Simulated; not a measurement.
# LaReN3 (Pm-3m): melt, quench and glass, part 3 of 4

What does a liquid and a glass of the formula of LaReN3 (Pm-3m) look like? Random packing, a short run at 2805 K, a quench and a relaxation.

DFT PBEsol, scalar-relativistic, plane waves, PAW. Earlier steps stand in the parts before.

## Step 12: Frames from the trajectory

Extended XYZ, with forces in eV/Å:

```xyz
15
Lattice="5.926 0.000 0.000 0.000 5.926 0.000 0.000 0.000 5.926" Properties=species:S:1:pos:R:3:forces:R:3 pbc="T T T" time_fs=68.0 T=2839 dE=-4.2871
La    1.928    5.317    2.658   -0.963    1.526   -2.250
La    5.143    4.979    5.616    0.173   -0.795    2.987
La    4.036    1.910    2.897    3.277    1.520    0.819
N     1.895    2.826    2.829   -0.408   -1.088   -0.336
N     6.233    4.177    3.938   -0.740   -1.211   -2.788
N     3.601    2.492    5.063    0.719    1.712   -0.136
N     5.662    4.301    2.745   -0.264   -1.198    1.309
N     0.886    0.872    0.216    2.282    1.204    0.878
N     5.033    2.826    0.691    1.316    0.869    1.944
N     1.655    4.285    0.499   -1.662   -0.234   -0.997
N     3.228    6.018    4.429    1.404   -2.963   -3.248
N     3.638    0.230    1.326    1.771    0.592    0.232
Re    2.824    0.945    5.831   -5.501    3.618    0.980
Re    0.918    2.711    1.186   -3.119   -0.456   -1.800
Re    1.745    3.247    4.683    1.718   -3.094    2.406
15
Lattice="5.926 0.000 0.000 0.000 5.926 0.000 0.000 0.000 5.926" Properties=species:S:1:pos:R:3:forces:R:3 pbc="T T T" time_fs=138.0 T=2158 dE=-2.2794
La    1.728    5.083    2.560    1.149    2.418   -0.743
La    5.234    5.123    5.461    0.057   -1.081    0.311
La    4.043    1.849    2.731    0.586    1.657    3.722
N     1.855    2.571    2.658    0.525   -0.576    2.275
N     5.829    3.269    3.715    1.782   -0.860    4.205
N     3.718    3.052    4.993   -2.569   -2.307   -0.900
N     5.543    3.989    2.831   -2.052    2.195   -1.668
N     1.003    1.387   -0.450   -0.883   -0.821    1.331
N     4.806    3.210    0.976    0.645   -2.098   -0.460
N     1.298    4.115    0.583    1.057    3.524   -2.691
N     2.942    5.842    4.548    1.629   -0.785   -1.164
N     3.663    0.239    1.380   -0.852   -1.081   -2.182
Re    2.914    1.097    5.818   -0.360    0.740   -0.077
Re    0.675    2.565    1.188   -2.337   -1.032   -1.596
Re    1.743    3.102    4.806    1.622    0.109   -0.362
15
Lattice="5.926 0.000 0.000 0.000 5.926 0.000 0.000 0.000 5.926" Properties=species:S:1:pos:R:3:forces:R:3 pbc="T T T" time_fs=206.0 T=1639 dE=-2.6994
La    1.861    5.154    2.566    0.091    0.764   -0.172
La    5.191    5.046    5.251    0.416   -0.501    2.919
La    4.134    1.878    2.921    0.822    2.534   -2.019
N     1.782    2.656    2.786    3.089   -0.938    2.309
N     6.081    3.444    4.252   -0.552    0.130   -5.098
N     3.730    2.739    4.879   -0.741   -0.802    3.664
N     5.623    3.883    2.832    0.015   -0.968    3.922
N     1.204    1.101    0.328   -2.813   -0.663   -0.937
N     4.835    3.032    0.927   -0.480   -0.252   -1.358
N     1.312    4.412    0.569   -0.379   -3.438   -1.451
N     3.365    6.111    4.163   -0.877   -1.724    1.154
N     3.604    0.292    1.334    0.604    0.177   -1.859
Re    2.961    1.027    5.699    1.703    0.388    1.553
Re    0.616    2.646    1.311    2.064    3.138   -0.129
Re    1.846    3.078    5.008   -2.962    2.155   -2.496
15
Lattice="5.926 0.000 0.000 0.000 5.926 0.000 0.000 0.000 5.926" Properties=species:S:1:pos:R:3:forces:R:3 pbc="T T T" time_fs=274.0 T=1352 dE=-4.8185
La    1.804    5.075    2.657    1.005    3.662   -1.232
La    5.139    4.986    5.494    1.031    0.354    0.090
La    4.189    2.187    2.957   -1.201   -1.620    1.417
N     1.771    2.758    2.904    4.833   -1.650   -1.657
N     6.129    3.334    4.014   -3.124    1.804    1.242
N     4.127    2.442    5.511   -1.099    0.316    0.342
N     5.714    3.735    2.774    0.454    0.349   -0.450
N     1.065    0.837    0.693    0.341    0.319    0.039
N     4.666    3.041    0.675    2.008   -1.708   -0.564
N     1.498    4.366    0.441    0.229   -2.656    0.147
N     3.204    5.837    4.345   -0.670    2.166    3.243
N     3.891    0.332    1.345   -0.569   -0.166   -0.549
Re    2.795    0.971    5.974   -0.094   -1.544   -3.781
Re    0.831    2.655    1.199   -2.627    2.479    1.949
Re    1.914    3.179    4.809   -0.517   -2.105   -0.234
15
Lattice="5.926 0.000 0.000 0.000 5.926 0.000 0.000 0.000 5.926" Properties=species:S:1:pos:R:3:forces:R:3 pbc="T T T" time_fs=342.0 T=1567 dE=-5.9289
La    1.743    5.366    2.706    0.213    0.303   -0.520
La    5.162    4.873    5.669   -0.283    1.474    1.514
La    4.224    2.090    3.091    1.456   -0.153    1.464
N     1.910    2.641    2.734    0.388    0.853    1.193
N     6.015    3.554    4.116    2.170    0.186   -2.128
N     4.223    2.326    5.646   -2.573   -1.969   -3.536
N     5.651    3.963    2.817    1.028   -1.378    0.435
N     0.922    0.908    0.864    1.315   -1.261   -0.928
N     4.538    2.748    0.855    2.241    1.988    2.346
N     1.657    4.071    0.523   -0.195    0.845   -0.382
N     3.063    5.685    4.747   -0.992   -0.059   -1.971
N     3.758    0.228    1.401   -0.947    1.080    0.073
Re    2.724    0.986    5.982   -0.952   -2.146    0.899
Re    0.682    2.712    1.295    1.569   -0.081    1.082
Re    2.062    3.057    4.687   -4.437    0.320    0.458
15
Lattice="5.926 0.000 0.000 0.000 5.926 0.000 0.000 0.000 5.926" Properties=species:S:1:pos:R:3:forces:R:3 pbc="T T T" time_fs=412.0 T=813 dE=-6.5306
La    1.752    5.386    2.807   -0.392   -0.788   -1.495
La    5.070    4.880    5.687    1.342   -0.417    1.639
La    4.341    1.805    3.308   -0.698    1.943   -0.978
N     2.130    2.980    2.866    0.536   -2.620    0.136
N     6.115    3.480    4.057   -1.296    0.316   -1.762
N     4.009    2.218    5.644    1.225    1.120    1.188
N     5.653    3.662    2.695    1.181    0.229    2.330
N     0.873    0.735    0.718    0.134    0.589    0.279
N     4.778    2.826    0.817   -1.480   -1.775   -1.885
N     1.649    4.021    0.468   -0.790    1.296   -0.205
N     3.190    5.704    4.582   -1.205    0.603    0.771
N     3.622    0.269    1.549   -0.656    0.219   -1.600
Re    2.640    0.855    6.000    0.497   -1.966    0.097
Re    0.747    2.620    1.267    1.276    0.864    1.135
Re    1.867    2.984    4.752    0.325    0.389    0.349
15
Lattice="5.926 0.000 0.000 0.000 5.926 0.000 0.000 0.000 5.926" Properties=species:S:1:pos:R:3:forces:R:3 pbc="T T T" time_fs=480.0 T=428 dE=-7.2212
La    1.759    5.216    2.747    0.063    1.600   -0.585
La    5.073    4.941    5.791    0.814   -0.752    0.959
La    4.371    1.823    3.282   -0.601    1.014   -0.525
N     2.154    2.805    2.725   -1.022   -1.586    1.757
N     6.083    3.482    4.090    0.302    0.391   -1.355
N     4.060    2.098    5.698    0.229   -0.447   -1.071
N     5.719    3.667    2.750   -0.274    0.059    0.362
N     0.862    0.769    0.840    0.268    0.656    0.125
N     4.750    2.594    0.727    0.078    1.335    1.575
N     1.657    4.091    0.414   -0.790   -0.507   -0.333
N     3.152    5.661    4.574   -0.724    0.343    0.919
N     3.503    0.194    1.526    0.817    0.185   -0.673
Re    2.595    0.799    6.003   -0.986   -0.992   -1.602
Re    0.761    2.690    1.331    1.900   -1.337   -1.699
Re    1.898    2.965    4.656   -0.075    0.040    2.145
```

## Step 13: Relaxing the quenched cell, volume free

File input.yaml:

```yaml
crystal:
  lattice:
    - [5.9264335639, 0.0, 0.0]
    - [0.0, 5.9264335639, 0.0]
    - [0.0, 0.0, 5.9264335639]
  atoms:
    - { symbol: La, position: [0.2967317924, 0.8800863368, 0.4634401653] }
    - { symbol: La, position: [0.8559512233, 0.8337222072, 0.9770701262] }
    - { symbol: La, position: [0.7376179054, 0.3075934368, 0.5538280664] }
    - { symbol: "N", position: [0.3634544548, 0.4733583398, 0.4597415779] }
    - { symbol: "N", position: [0.0264939012, 0.5875171725, 0.6902049974] }
    - { symbol: "N", position: [0.6850947556, 0.3539813477, 0.9614485586] }
    - { symbol: "N", position: [0.9650578431, 0.6186976394, 0.4639434215] }
    - { symbol: "N", position: [0.145379943, 0.1296989675, 0.1418219148] }
    - { symbol: "N", position: [0.8015109449, 0.4376289698, 0.1226821929] }
    - { symbol: "N", position: [0.2795497695, 0.6903605211, 0.0698387234] }
    - { symbol: "N", position: [0.5318046436, 0.955230115, 0.7718241456] }
    - { symbol: "N", position: [0.5910907936, 0.032770902, 0.2575731353] }
    - { symbol: Re, position: [0.437788268, 0.1348902241, 0.0128931632] }
    - { symbol: Re, position: [0.1284389506, 0.4538470099, 0.2246636258] }
    - { symbol: Re, position: [0.3203247389, 0.5002978237, 0.7855766638] }
basis:
  ecutwfc: 420
kpoints:
  mp_grid: { grid: [1, 1, 1] }
hamiltonian:
  xc: pbesol
scf:
  occupations: { method: gaussian, width: 0.05 }
output:
  forces: true
  stress: true
  eigenvalues: true
relax:
  adjacent_minimum: "off"
  f_tol: 0.05
  max_steps: 45
  cell: { stress_tol: 0.3, fix: [shape] }
```

The run is started by

```
> dft run input.yaml --threads 8 --pin off --max-ram 14336MiB --backend cpu --events-out ev --progress --plain --runs-dir out
```

Log (excerpt; [...] marks lines left out):

```text
Warning: RAYON_NUM_THREADS=8 ignored (pool sized by the plan → 8); use --threads N
[...]
Pseudopotentials: kind: paw
Pseudopotential: La, paw, valence charge 11, recommended cutoff 420 eV (normal), La.paw
Pseudopotential: N, paw, valence charge 5, recommended cutoff 420 eV (normal), N.paw
Pseudopotential: Re, paw, valence charge 15, recommended cutoff 420 eV (normal), Re.paw
Functional definition: PBEsol
[...]
Crystal: 15 atoms, lattice volume = 208.152 Å³
[...]
relax step   2: F+E_penalty+E_count = -54109.95452808 eV  Δ(F+E_penalty+E_count) = -1.118e0 eV  max|allowed force component| = 1.200e0 eV/Å  Δτ_max = 0.1949 Å  P = -0.236 GPa  Ω = 217.874 Å³  energy of the carried Pulay correction = -2.545e-2 eV  fix = [alpha, beta, gamma, b/a, c/a]  [...]
SCF iter  14: F=—  HF=-54110.181680 eV  |F-HF|=—  |Δ(HF+E_count)|=   7.71e-7  Δρ=2.69e-5  dr2=1.72e-6  ethr=5.02e-9  ⟨swp⟩=2.0  Hψ=100  notcnv=0
```

## Step 14: The output, continued: the quenched cell relaxed, volume free

The log, continued:

```text
SCF iter  15: F=-54110.181679 eV  HF=-54110.181680 eV  |F-HF|=8.42e-7  |Δ(HF+E_count)|=   1.16e-7  Δρ=1.92e-5  dr2=1.03e-6  ethr=1.22e-9  ⟨swp⟩=12.0  Hψ=392  notcnv=0
SCF 3 converged in 15 iterations: F = -54110.181679 eV  dr2 = 1.03e-6
relax step   3: F+E_penalty+E_count = -54110.18167881 eV  Δ(F+E_penalty+E_count) = -2.272e-1 eV  max|allowed force component| = 6.193e-1 eV/Å  Δτ_max = 0.0726 Å  P = -1.039 GPa  Ω = 220.182 Å³  energy of the carried Pulay correction = -3.133e-2 eV  fix = [alpha, beta, gamma, b/a, c/a]  reactions: b/a +5.367, c/a -6.403 GPa; alpha +3.831, beta +2.948, gamma +1.090 GPa/rad  (15 SCF iters, dr2 threshold 1.50e-6 eV, accepted)
[... 19 lines left out ...]
relax step   4: F+E_penalty+E_count = -54110.27351268 eV  Δ(F+E_penalty+E_count) = -9.183e-2 eV  max|allowed force component| = 3.513e-1 eV/Å  Δτ_max = 0.0588 Å  P = -0.351 GPa  Ω = 219.772 Å³  energy of the carried Pulay correction = -3.029e-2 eV  fix = [alpha, beta, gamma, b/a, c/a]  reactions: b/a +5.495, c/a -6.106 GPa; alpha +4.029, beta +3.387, gamma +1.015 GPa/rad  (15 SCF iters, dr2 threshold 1.50e-6 eV, accepted)
[... 21 lines left out ...]
relax step   5: F+E_penalty+E_count = -54109.81153239 eV  Δ(F+E_penalty+E_count) = +4.620e-1 eV  max|allowed force component| = 1.636e0 eV/Å  Δτ_max = 0.1644 Å  P = -0.411 GPa  Ω = 221.085 Å³  energy of the carried Pulay correction = -3.361e-2 eV  fix = [alpha, beta, gamma, b/a, c/a]  (16 SCF iters, dr2 threshold 1.50e-6 eV, rejected (line search))
[... 25 lines left out ...]
relax step   6: F+E_penalty+E_count = -54110.30453447 eV  Δ(F+E_penalty+E_count) = -3.102e-2 eV  max|allowed force component| = 1.701e-1 eV/Å  Δτ_max = 0.0407 Å  P = +0.138 GPa  Ω = 219.271 Å³  energy of the carried Pulay correction = -2.902e-2 eV  fix = [alpha, beta, gamma, b/a, c/a]  reactions: b/a +5.458, c/a -5.765 GPa; alpha +4.129, beta +3.696, gamma +0.945 GPa/rad  (21 SCF iters, accepted)
[... 16 lines left out ...]
relax step   7: F+E_penalty+E_count = -54110.30762408 eV  Δ(F+E_penalty+E_count) = -3.090e-3 eV  max|allowed force component| = 1.822e-1 eV/Å  Δτ_max = 0.0250 Å  P = -0.091 GPa  Ω = 219.038 Å³  energy of the carried Pulay correction = -2.843e-2 eV  fix = [alpha, beta, gamma, b/a, c/a]  reactions: b/a +5.476, c/a -5.760 GPa; alpha +4.188, beta +3.928, gamma +1.117 GPa/rad  (12 SCF iters, dr2 threshold 1.50e-6 eV, accepted)
[... 14 lines left out ...]
relax step   8: F+E_penalty+E_count = -54110.31148504 eV  Δ(F+E_penalty+E_count) = -3.861e-3 eV  max|allowed force component| = 3.738e-2 eV/Å  Δτ_max = 0.0101 Å  P = -0.004 GPa  Ω = 218.964 Å³  energy of the carried Pulay correction = -2.824e-2 eV  fix = [alpha, beta, gamma, b/a, c/a]  reactions: b/a +5.432, c/a -5.643 GPa; alpha +4.208, beta +3.800, gamma +1.077 GPa/rad  (10 SCF iters, dr2 threshold 1.50e-6 eV, accepted)
Basis set: ecut = 420 eV, 4337 PW (Γ), exchange–correlation on 90×90×90 points (8 copies of the dense FFT grid, shifted against one another)
Initial wavefunctions: pseudopotential atomic-orbital guess (no wavefunctions were taken with the density)
iter 1 solved again at ethr=1.48e-6 eV; its pass at ethr=3.10e-3 eV (dr2=1.82e-3 eV) is discarded
SCF iter   1: F=—  HF=-54110.353791 eV  |F-HF|=—  |Δ(HF+E_count)|=         —  Δρ=3.76e-4  dr2=5.69e-5  ethr=1.48e-6  ⟨swp⟩=4.0  Hψ=553  notcnv=0
preconditioner: auto → LDOS  [insulator: Δε(μ)=1.080 eV  Ē_g=10.551 eV  σ=0.050 eV  W_gap=0.50  n_scr=56 (ndim 8)  ℏωp=24.2 eV  f_vac=0.028  D(μ)=22.57/eV (n_scr^D=304)  ε∞_Penn≈6.3  β→1.0]
SCF iter   2: F=—  HF=-54110.353894 eV  |F-HF|=—  |Δ(HF+E_count)|=   1.04e-4  Δρ=1.41e-4  dr2=3.69e-5  ethr=4.63e-8  ⟨swp⟩=2.0  Hψ=139  notcnv=0
SCF iter   3: F=—  HF=-54110.353889 eV  |F-HF|=—  |Δ(HF+E_count)|=   5.21e-6  Δρ=7.00e-5  dr2=1.21e-5  ethr=3.00e-8  ⟨swp⟩=2.0  Hψ=124  notcnv=0
SCF iter   4: F=—  HF=-54110.353887 eV  |F-HF|=—  |Δ(HF+E_count)|=   1.80e-6  Δρ=2.25e-5  dr2=1.21e-6  ethr=9.84e-9  ⟨swp⟩=2.0  Hψ=112  notcnv=0
SCF iter   5: F=—  HF=-54110.353875 eV  |F-HF|=—  |Δ(HF+E_count)|=   1.20e-5  Δρ=1.36e-5  dr2=4.58e-7  ethr=9.84e-10  ⟨swp⟩=2.0  Hψ=107  notcnv=0
SCF iter   6: F=—  HF=-54110.353875 eV  |F-HF|=—  |Δ(HF+E_count)|=   2.62e-8  Δρ=1.14e-5  dr2=3.18e-7  ethr=3.72e-10  ⟨swp⟩=1.0  Hψ=77  notcnv=0
SCF iter   7: F=—  HF=-54110.353875 eV  |F-HF|=—  |Δ(HF+E_count)|=   3.94e-8  Δρ=7.22e-6  dr2=1.38e-7  ethr=2.59e-10  ⟨swp⟩=2.0  Hψ=78  notcnv=0
SCF iter   8: F=—  HF=-54110.353875 eV  |F-HF|=—  |Δ(HF+E_count)|=   2.53e-8  Δρ=2.94e-6  dr2=1.92e-8  ethr=1.12e-10  ⟨swp⟩=2.0  Hψ=123  notcnv=0
SCF iter   9: F=—  HF=-54110.353875 eV  |F-HF|=—  |Δ(HF+E_count)|=   1.33e-9  Δρ=2.16e-6  dr2=1.34e-8  ethr=1.56e-11  ⟨swp⟩=2.0  Hψ=102  notcnv=0
SCF iter  10: F=—  HF=-54110.353875 eV  |F-HF|=—  |Δ(HF+E_count)|=   1.14e-9  Δρ=1.46e-6  dr2=5.59e-9  ethr=1.09e-11  ⟨swp⟩=2.0  Hψ=78  notcnv=0
SCF iter  11: F=-54110.353875 eV  HF=-54110.353875 eV  |F-HF|=1.63e-9  |Δ(HF+E_count)|=  8.44e-10  Δρ=8.77e-7  dr2=2.06e-9  ethr=4.39e-12  ⟨swp⟩=12.0  Hψ=309  notcnv=0
SCF 9 converged in 11 iterations: F = -54110.353875 eV  dr2 = 2.06e-9
relax step   9: F+E_penalty+E_count = -54110.35387505 eV  Δ(F+E_penalty+E_count) = -4.239e-2 eV  max|allowed force component| = 3.746e-2 eV/Å  Δτ_max = 0.0000 Å  P = +0.226 GPa  Ω = 218.964 Å³  fix = [alpha, beta, gamma, b/a, c/a]  reactions: b/a +5.454, c/a -5.673 GPa; alpha +4.212, beta +3.829, gamma +1.077 GPa/rad  stress off target by 2.26e-1 GPa on what of the cell is left free  SCF on the basis re-selected at this cell (its energy is not comparable with the rows above)  (11 SCF iters)
basis re-selected at this cell: Δ(F+E_penalty+E_count) = -4.239e-2 eV, ΔP = +0.230 GPa vs the last step (what re-selecting the basis moved, of the pressure what is left beyond the Pulay correction that the steps carried, after the strain that the cell walked since its last selection, with what the two solves' SCF thresholds leave and, on support functions, any second-order correction that the steps lacked; it is no measure of the basis error at this ecutwfc). The dense FFT grid was sized anew with the basis: this SCF ran on 45×45×45 points, the steps before it on 40×40×40, so part of this shift can come from that change (see relax.cell in the input reference). This SCF's stress stands 2.26e-1 GPa from its target on what of the cell is left free (relax.cell.stress_tol is 3.00e-1 GPa) and its largest allowed force component is 3.75e-2 eV/Å (relax.f_tol is 5.00e-2 eV/Å): within both
SCF converged after 11 iterations
Free energy (F): -54110.353875 eV
Harris-Foulkes:  -54110.353875 eV  (|F-HF|=1.63e-9)
Internal energy: -54110.325666 eV  (E = F + TS)
E sigma→0 (E₀):  -54110.339770 eV
Entropy (-TS):   -0.028209 eV (-1.881 meV/atom)
Fermi energy:    12.647763 eV
--- Per-component energies (eV) ---
  E_band       = -661.347721
  E_kinetic    = 3370.024088
  E_local      = -8253.762418  (includes V_loc(G=0)·N_el)
  E_nonlocal   = 861.288522
  E_hartree    = 3099.359043
  E_xc         = -2151.939354
  E_vxc        = -2034.185700  (∫ρ·V_xc dr)
  E_paw        = -42680.704782  (= ΣΔE_a)
  E_vpaw       = -803.431355  (= ΣTr[D̂ρ^β])
  E_aug_tail   = 0.000590  (compensation charges beyond the density's cutoff)
  E_ewald      = -8356.052556
  E_core_change = 1.461202  (= ΣΔE_core)
  E_smearing   = -0.028209  (= −TS)
  E_closure    = -0.000000  (closes the sum)
  Σ components = -54110.353875   (vs F -54110.353875, Δ=0.00e0)
--- Forces (eV/Å), atoms counted from 1 ---
  atom   1  La     0.00196588     0.01761170     0.01538897
  atom   2  La     0.01151083    -0.00859760     0.00027603
  atom   3  La     0.01551612    -0.00328524    -0.01709788
  atom   4  N     -0.01780797    -0.01613923    -0.00285260
  atom   5  N      0.01717506     0.01765338    -0.01859218
  atom   6  N      0.01107642    -0.00763263     0.00920257
  atom   7  N      0.00373920     0.00178899     0.00430626
  atom   8  N      0.01624763     0.00534294     0.00103342
  atom   9  N     -0.02556002     0.00927443     0.00591757
  atom  10  N     -0.01877138    -0.02298182     0.02009624
  atom  11  N     -0.01292204    -0.02036229    -0.02707586
  atom  12  N     -0.02306826     0.00366269    -0.01150026
  atom  13  Re     0.00656186     0.03746312     0.02657836
  atom  14  Re     0.03534012     0.01991566    -0.01964738
  atom  15  Re    -0.02098949    -0.03371103     0.01398957
  max |Σ_I F_I| component: 2.28e-5 eV/Å
--- Stress (GPa, compression-positive) ---
        0.445019      -1.077467      -3.828614
       -1.077467       5.679567      -4.212049
       -3.828614      -4.212049      -5.446657
  P = ⅓ Tr σ = 0.2260 GPa (2.260 kbar)
--- Band table (eV) ---
  k-point 0: bands = ["-68.4184", "-68.3971", "-67.4616", "-30.6856", "-30.4612", "-30.4191", "-30.3811", "-30.3207", "-30.2522", "-29.6106", "-29.4455", "-29.0804", "-19.2683", "-19.0133", "-18.7835", "-7.2709", "-6.9612", "-4.3883", "-4.0981", "-3.7163", "-3.6064", "-3.3008", "-3.0737", "-2.9980", "-2.8627", "-2.6651", "-2.2322", "-1.5344", "-1.1559", "-0.3170", "-0.0743", "1.4340", "2.0307", "4.8032", "5.5015", "6.0671", "6.3550", "6.5980", "6.6471", "6.9654", "7.1020", "7.2583", "7.3649", "7.8367", "7.9802", "8.0856", "8.4098", "8.8226", "8.9279", "9.2052", "9.4490", "9.6286", "9.8080", "10.0073", "10.5297", "10.6944", "11.0587", "11.3216", "11.4457", "11.8413", "12.0769", "12.6478", "13.7279", "13.8534", "13.9545", "14.3564", "14.5580", "14.6127", "14.9027", "15.2348", "15.4413", "15.5003", "15.5868", "15.6452", "15.6681", "15.7224", "15.7663"]
--- Relaxed structure (8 steps of the walk, 7 accepted, 1 SCFs on fresh bases) ---
  F+E_penalty+E_count = -54110.35387505 eV   max|allowed force component| = 3.746e-2 eV/Å   (the final SCF, on the basis selected at the relaxed cell)
  cell:  # Å, volume = 218.9641 Å³
    - [6.027320649399153, -5.297988023326977e-112, 5.477834921339601e-112]
    - [-5.297988023326977e-112, 6.027320649399153, 2.668309106079884e-111]
    - [5.477834921339601e-112, 2.668309106079884e-111, 6.027320649399153]
  atoms:
    - { symbol: La, position: [0.30671053188963615, 0.8855455036080783, 0.43950230243627797] }
    - { symbol: La, position: [0.8629173434026924, 0.8170115185933216, 1.003038324396484] }
    - { symbol: La, position: [0.7262308712196304, 0.3472906098799433, 0.5487556808176576] }
    - { symbol: N, position: [0.3327878128701328, 0.44587597310039634, 0.48608774124148446] }
    - { symbol: N, position: [0.022914068859119577, 0.6069102653192059, 0.6826157114774729] }
    - { symbol: N, position: [0.6963303632639704, 0.3660330297802056, 0.9531502389945868] }
    - { symbol: N, position: [0.9754041864632305, 0.6285258728042568, 0.46028031721885637] }
    - { symbol: N, position: [0.16572627886092212, 0.12374242316597521, 0.12942643441376195] }
    - { symbol: N, position: [0.8014552208443474, 0.44348044470504244, 0.13349269751811232] }
    - { symbol: N, position: [0.25972221451072647, 0.6778255489382944, 0.0814562563232032] }
    - { symbol: N, position: [0.5144960582193918, 0.9415785973402148, 0.7760611957592957] }
    - { symbol: N, position: [0.6116270880676403, 0.03948335155063261, 0.234842458272916] }
    - { symbol: Re, position: [0.44740278926327953, 0.1344246713338518, -0.005103508552515985] }
    - { symbol: Re, position: [0.13633593149594672, 0.43230331759875446, 0.2291053822723617] }
    - { symbol: Re, position: [0.3062291686693331, 0.49964988558182644, 0.8038392455100455] }
```

Wall time 9.7 s (8 threads of Arm Neoverse V1, shared host); peak memory 0.45 GiB.

The steps of the relaxation:

```
step  energy from step 1 (eV/cell)  largest force component (eV/Å)  pressure (GPa)  volume (Å³)
   1                        0.0000                          2.1449            6.41       208.15
   2                       -1.1182                          1.1998           -0.24       217.87
   3                       -1.3454                          0.6193           -1.04       220.18
   4                       -1.4372                          0.3513           -0.35       219.77
  5x                       -0.9752                          1.6363           -0.41       221.09
   6                       -1.4682                          0.1701            0.14       219.27
   7                       -1.4713                          0.1822           -0.09       219.04
   8                       -1.4752                          0.0374            0.00       218.96
   9                       -1.5176                          0.0375            0.23       218.96
```

Step 1 is the start. Step 9 repeats the geometry before on a plane-wave basis chosen anew for that cell, so the energy can jump there without any move; the table keeps such jumps. 1 step was tried and not accepted (5; marked x where the table lists them).

| input's cell | before | after | change |
| --- | --- | --- | --- |
| a (Å) | 5.926 | 6.027 | +1.7 % |
| b (Å) | 5.926 | 6.027 | +1.7 % |
| c (Å) | 5.926 | 6.027 | +1.7 % |
| volume (Å³/atom) | 13.88 | 14.60 | +5.2 % |

Largest move: N4, 0.29 Å, apart from the change of the cell.

(Continued in part 4 of 4.)
